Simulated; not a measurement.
# H2Br+ (singlet): correlated methods under varied settings at distance Br1–H2 = 2.372 Å

Aim: run H2Br+ (singlet) at one geometry under a spread of methods and options, and see what each costs and gives.

The runs use an electronic-structure code, Gaussian basis; the settings change from run to run.

24 further runs of the same task are left out: 21 that didn't finish, 3 set aside as unsound or not needed. Runs told in other sessions of the task aren't counted.

## (1) What is computed

The geometry derives from a PBE0/def2-TZVP stationary point (not a proven minimum). One bond is set to the value named and the two fragments are kept rigid. No spin-orbit coupling is included. The filled d shell of Br may be among the frozen orbitals whatever the setting's name suggests.

3 atoms, charge 1, spin multiplicity 1.

Atoms are counted from 1 here; the program's logs count them from 0.

Bond lengths: Br1–H3 1.447 Å.

## (2) HF/6-31G

The input, in.yaml:

```yaml
crystal:
  periodic: [false, false, false]
  atoms:
    - {symbol: Br, position_ang: [0.000000, -0.032482, 0.008222]}
    - {symbol: H, position_ang: [0.000000, 1.607098, -1.705885]}
    - {symbol: H, position_ang: [0.000000, 0.967893, 1.054069]}
basis:
  gaussian: {orbitals: 6-31G}
total_charge: 1
magnetization: {spin_polarized: false}
hamiltonian: {xc: hf}
output: {orbitals: {seedname: orbitals}}
```

Run with:

```sh
> dft run in.yaml --threads 1 --pin off --events-out ev --progress --plain --max-ram 2393MiB
```

Output:

```text
Functional definition: HF
  name "HF"
  cite "Fock, Z. Phys. 61, 126 (1930) doi:10.1007/BF01340294"
  parent pbe
  exchange = exact_x
  correlation = 0
327 factors; integrals over basis functions are off by at most 7.6e-4 eV
mean field evaluation 1: about -70005.2427 eV, gradient 2.2e1 eV
mean field evaluation 2: about -70005.2452 eV, gradient 2.2e1 eV
mean field evaluation 4: about -70007.3226 eV, gradient 1.9e0 eV
mean field evaluation 8: about -70007.3401 eV, gradient 3.9e-5 eV
mean field -70007.34013389 eV, -2572.7222972408 hartree, gradient 1.6e-5 eV, S^2 0.000000; 0 other end points of the search recorded, 0 dependent functions left out
reference -70007.34013389 eV, -2572.7222972408 hartree; 18, 18 occupied and 15, 15 virtual orbitals, 327 factors
Total energy: -70007.34013389 eV, -2572.7222972408 hartree
```

Run time: 0.21 s. Hardware: 1 thread of AMD EPYC 9B14, shared host.

## (3) CISD/cc-pVDZ

The input, in.yaml:

```yaml
crystal:
  periodic: [false, false, false]
  atoms:
    - {symbol: Br, position_ang: [0.000000, -0.032482, 0.008222]}
    - {symbol: H, position_ang: [0.000000, 1.607098, -1.705885]}
    - {symbol: H, position_ang: [0.000000, 0.967893, 1.054069]}
basis:
  gaussian: {orbitals: cc-pVDZ}
total_charge: 1
correlation: {active_space: {ras: {orbitals: [4, 0, 19], electrons: 8, max_holes: 2, max_particles: 2}, fixed_orbitals: true}}
scf: {lower_state_search: full}
output: {forces: true}
```

The command is unchanged.

Output, shortened:

```text
Functional definition: HF
  name "HF"
  cite "Fock, Z. Phys. 61, 126 (1930) doi:10.1007/BF01340294"
  parent pbe
[...]
405 factors; integrals over basis functions are off by at most 7.7e-4 eV
[...]
mean field -70016.99157997 eV, -2573.0769813423 hartree, gradient 7.3e-6 eV, S^2 0.000000; 0 other end points of the search recorded, 0 dependent functions left out
reference -70016.99157997 eV, -2573.0769813423 hartree; 18, 18 occupied and 19, 19 virtual orbitals, 405 factors
state -70021.23843787 eV, -2573.2330504917 hartree
[...]
Total energy: -70021.23843787 eV, -2573.2330504917 hartree
Atom 0 at     0.000000    -0.032482     0.008222 Å, force     0.000000     2.018922    -1.996224 eV/Å
Atom 1 at     0.000000     1.607098    -1.705885 Å, force     0.000000    -1.974269     2.097037 eV/Å
Atom 2 at     0.000000     0.967893     1.054069 Å, force    -0.000000    -0.044653    -0.100813 eV/Å
Dipole moment:     0.000000     0.697244    -0.298767 e Å
```

Wall time 0.57 s (1 thread of AMD EPYC 9B14, shared host).

From the report: 4,171 determinants.

## (4) NEVPT2(10,7)/6-31G

The input, in.yaml:

```yaml
crystal:
  periodic: [false, false, false]
  atoms:
    - {symbol: Br, position_ang: [0.000000, -0.032482, 0.008222]}
    - {symbol: H, position_ang: [0.000000, 1.607098, -1.705885]}
    - {symbol: H, position_ang: [0.000000, 0.967893, 1.054069]}
basis:
  gaussian: {orbitals: 6-31G, fitting: {mean_field: def2-universal-jkfit}, point_charges: [{charge: 1.00, position_ang: [4.403, -0.979, -0.976]}]}
total_charge: 1
hamiltonian: {pseudopotentials: {relativity: scalar}}
correlation: {method: sc_nevpt2, electrons: all, active_space: {window: {electrons: 10, orbitals: 7}}}
```

Launched as before.

Output:

```text
Functional definition: HF
  name "HF"
  cite "Fock, Z. Phys. 61, 126 (1930) doi:10.1007/BF01340294"
  parent pbe
  exchange = exact_x
  correlation = 0
302 factors; integrals over basis functions are off by at most 1.7e-1 eV
mean field evaluation 1: about -70685.1176 eV, gradient 2.5e1 eV
mean field evaluation 2: about -70686.9355 eV, gradient 1.7e1 eV
mean field evaluation 4: about -70687.2969 eV, gradient 4.9e-1 eV
mean field -70687.29926891 eV, -2597.7103345600 hartree, gradient 2.0e-6 eV, S^2 0.000000; 0 other end points of the search recorded, 0 dependent functions left out; unrestricted orbitals would lower it
reference -70687.29926891 eV, -2597.7103345600 hartree; 18, 18 occupied and 15, 15 virtual orbitals, 302 factors
state -70689.03814414 eV, -2597.7742370462 hartree
state -70689.03814414 eV, -2597.7742370462 hartree; corrected -70694.60277149 eV, -2597.9787333295 hartree
WARN: 1 active orbitals are nearly empty or full. The corrections depend on them more than the energy does, and are more stable in an active space without them
Total energy: -70694.60277149 eV, -2597.9787333295 hartree
Relativity: scalar
```

It took 0.69 s on 1 thread of AMD EPYC 9B14, shared host.

From the report: 441 determinants; active occupations 2.00, 2.00, 2.00, 1.97, 1.80, 0.20, 0.03. The report marks this result as in doubt.

## (5) CCSDT/def2-mTZVP

The input, in.yaml:

```yaml
crystal:
  periodic: [false, false, false]
  atoms:
    - {symbol: Br, position_ang: [0.000000, -0.032482, 0.008222]}
    - {symbol: H, position_ang: [0.000000, 1.607098, -1.705885]}
    - {symbol: H, position_ang: [0.000000, 0.967893, 1.054069]}
basis:
  gaussian: {orbitals: def2-mTZVP}
total_charge: 1
magnetization: {spin_polarized: true, initial_magnetization: 0}
hamiltonian: {xc: {name: PBE0}}
correlation: {method: ccsdt, electrons: valence, diis_vectors: 4}
```

The command is unchanged.

Output, shortened:

```text
Functional definition: PBE0
  name "PBE0"
  cite "Adamo & Barone, J. Chem. Phys. 110, 6158 (1999) doi:10.1063/1.478522"
  cite "Perdew, Burke & Ernzerhof, Phys. Rev. Lett. 77, 3865 (1996) doi:10.1103/PhysRevLett.77.3865"
  parent pbe
[...]
629 factors; integrals over basis functions are off by at most 2.1e-7 eV
[...]
mean field -70057.88402888 eV, -2574.5797511219 hartree, gradient 4.9e-6 eV, S^2 0.223208; 7 other end points of the search recorded, 0 dependent functions left out
9 core orbitals not correlated: weight in the atoms' cores, before any rotation towards them, 1.000 or more for the frozen orbitals, at most 0.000 for the correlated occupied ones
reference -70017.57902718 eV, -2573.0985696293 hartree; 9, 9 occupied and 24, 24 virtual orbitals, 629 factors
second order -6.41553096 eV of doubles, -0.20801117 eV of singles
cycle   1  -6.48240400 eV  change   -2.5e-1 eV  update   6.6e-2
[...]
cycle  20  -7.20435598 eV  change   -6.1e-7 eV  update   2.2e-7
WARN: these amplitudes may be one of several solutions (largest doubles amplitude 0.31, level shift 2.68 eV)
Total energy: -70024.78338316 eV, -2573.3633248283 hartree
```

Run time: 16 s. Hardware: 1 thread of AMD EPYC 9B14, shared host; peak memory 0.34 GiB.

From the report: ⟨S²⟩ of the determinant 0.223 (pure singlet: 0.00); correlation -7.2044 eV; T1 0.043; largest double amplitude 0.31. The orbitals are Kohn-Sham ones, so correlation energy and T1 don't compare with those on Hartree-Fock orbitals. The report flags that the cluster equations may have other roots.

## (6) All runs side by side

Where basis and cores are those of an earlier FCI/6-31G run (-70009.9327 eV), and the records show the same count of frozen orbitals and kind of state, the miss against it is given; a blank cell means that this couldn't be shown. † marks a result that the program doubts.

| level | correlated | functions | energy (eV) | from FCI (meV) | time |
| --- | --- | --- | --- | --- | --- |
| HF/6-31G |  | 33 | -70007.3401 | 2592.5 | 0.21 s |
| CISD/cc-pVDZ | outside noble gas | 37 | -70021.2384 |  | 0.57 s |
| NEVPT2(10,7)/6-31G (beside a point charge, relativity set) † | all | 33 | -70694.6028 |  | 0.69 s |
| CCSDT/def2-mTZVP (on PBE0 orbitals) † | valence | 42 | -70024.7834 |  | 16 s |

## (7) Summary of results

```
quantity                                        value
    runs                                            4
quickest                             HF/6-31G, 0.21 s
 slowest  CCSDT/def2-mTZVP (on PBE0 orbitals) †, 16 s
```

In words: Total energies in different bases, with other cores or another treatment of relativity can't be set against each other. «valence» and «outside noble gas» are the program's key words; the logs give how many orbitals each freezes, and for Ga to Kr the 3d shell needn't follow the word's plain sense. CCSDT/def2-mTZVP (on PBE0 orbitals) † took 76 times as long as HF/6-31G; the jobs differ in more than the method. Hartree-Fock, CASSCF and CASCI lack dynamic correlation by design.
